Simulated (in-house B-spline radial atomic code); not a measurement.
**U⁵²⁺: Hartree-Fock with and without relativity**

Aim: what relativity does to the energy, levels and radii of U⁵²⁺.

The numbers are computed with in-house B-spline radial atomic code version 1 (Hartree-Fock averaged over the configuration, non-relativistic (point nucleus) and Dirac-Coulomb (finite nucleus); spherical all-electron atom at the radial basis limit), except any that are marked as measured or tabulated.

## 1. Starting point

```
element       : uranium (Z = 92)
charge        : +52
electrons     : 40
configuration : [Kr] 4d4
nucleus       : point (non-relativistic run); Fermi, rms radius 5.857 fm (Dirac runs)
```

The outer shells:

[Kr] 4d4
```
[Kr] core
4d [↑ ][↑ ][↑ ][↑ ][  ]
```

The boxes draw the filling by Hund's rule, which heavy ions in jj coupling don't follow; these runs average over all states of the configuration.

## 2. Non-relativistic run

Settings of the run:

```ini
Z = 92
electrons = 40.0
configuration = [Kr] 4d4
hamiltonian = nr
method = hf
spin_polarised = False
```

## 3. Dirac-Coulomb run

Settings of the run:

```ini
Z = 92
electrons = 40.0
configuration = [Kr] 4d4
hamiltonian = dirac
method = hf
spin_polarised = False
nucleus = fermi
rms_radius = 5.8571
mass_number = 238
atomic_mass = 238.050786936
speed_of_light = 137.035999084
```

## 4. Dirac-Coulomb run in the lowest jj configuration, 1s2 2s2 2p6 3s2 3p6 3d10 4s2 4p6 4d-4

In configurations, a minus sign after the shell means j = l − 1/2 and a plus sign j = l + 1/2; the count of electrons follows.

Settings: those of step 3 with these lines changed.

```diff
@@ -2,3 +2,3 @@
 electrons = 40.0
-configuration = [Kr] 4d4
+configuration = 1s2 2s2 2p6 3s2 3p6 3d10 4s2 4p6 4d-4
 hamiltonian = dirac
```

**Question.** How much does each shell's level and mean radius change with the Dirac Hamiltonian, and the total energy?

As calculated:

Levels and radii; the Dirac values are averaged over j with the occupations as weights.

| shell | ε non-rel. (eV) | ε Dirac (eV) | <r> non-rel. (bohr) | <r> Dirac (bohr) | change of <r> (%) |
| --- | --- | --- | --- | --- | --- |
| 1s | -103826.5 | -119160.1 | 0.01644 | 0.01366 | -16.90 |
| 2s | -20391.4 | -24648.4 | 0.06870 | 0.05649 | -17.77 |
| 2p | -19798.4 | -21284.9 | 0.05799 | 0.05258 | -9.34 |
| 3s | -7099.65 | -8245.81 | 0.1682 | 0.1454 | -13.58 |
| 3p | -6817.99 | -7275.33 | 0.1595 | 0.1481 | -7.15 |
| 3d | -6304.72 | -6301.91 | 0.1383 | 0.1358 | -1.77 |
| 4s | -3387.17 | -3783.07 | 0.3299 | 0.2955 | -10.43 |
| 4p | -3249.38 | -3416.45 | 0.3257 | 0.3081 | -5.38 |
| 4d | -3025.30 | -3041.27 | 0.3123 | 0.3082 | -1.31 |

The Dirac run lies -2381.09 hartree (-10 %) from the non-relativistic one; the finite nucleus has a part in that. First-order perturbation theory (mass-velocity plus Darwin) gives -1833.44 hartree, which is 77 % of the full shift. 2s shrinks most on the average over j, by -17.77 %. Spin-orbit coupling splits the 4d level by 59.635 eV and the 2p level by 3834.84 eV. The lowest jj configuration lies 145.63 eV below the average over the whole configuration. Breit terms add 35.5 hartree and QED terms 25.9 hartree.

Run times: 3 timed runs behind this needed 0.07 to 0.54 s of wall time each, on one thread (processor not recorded).
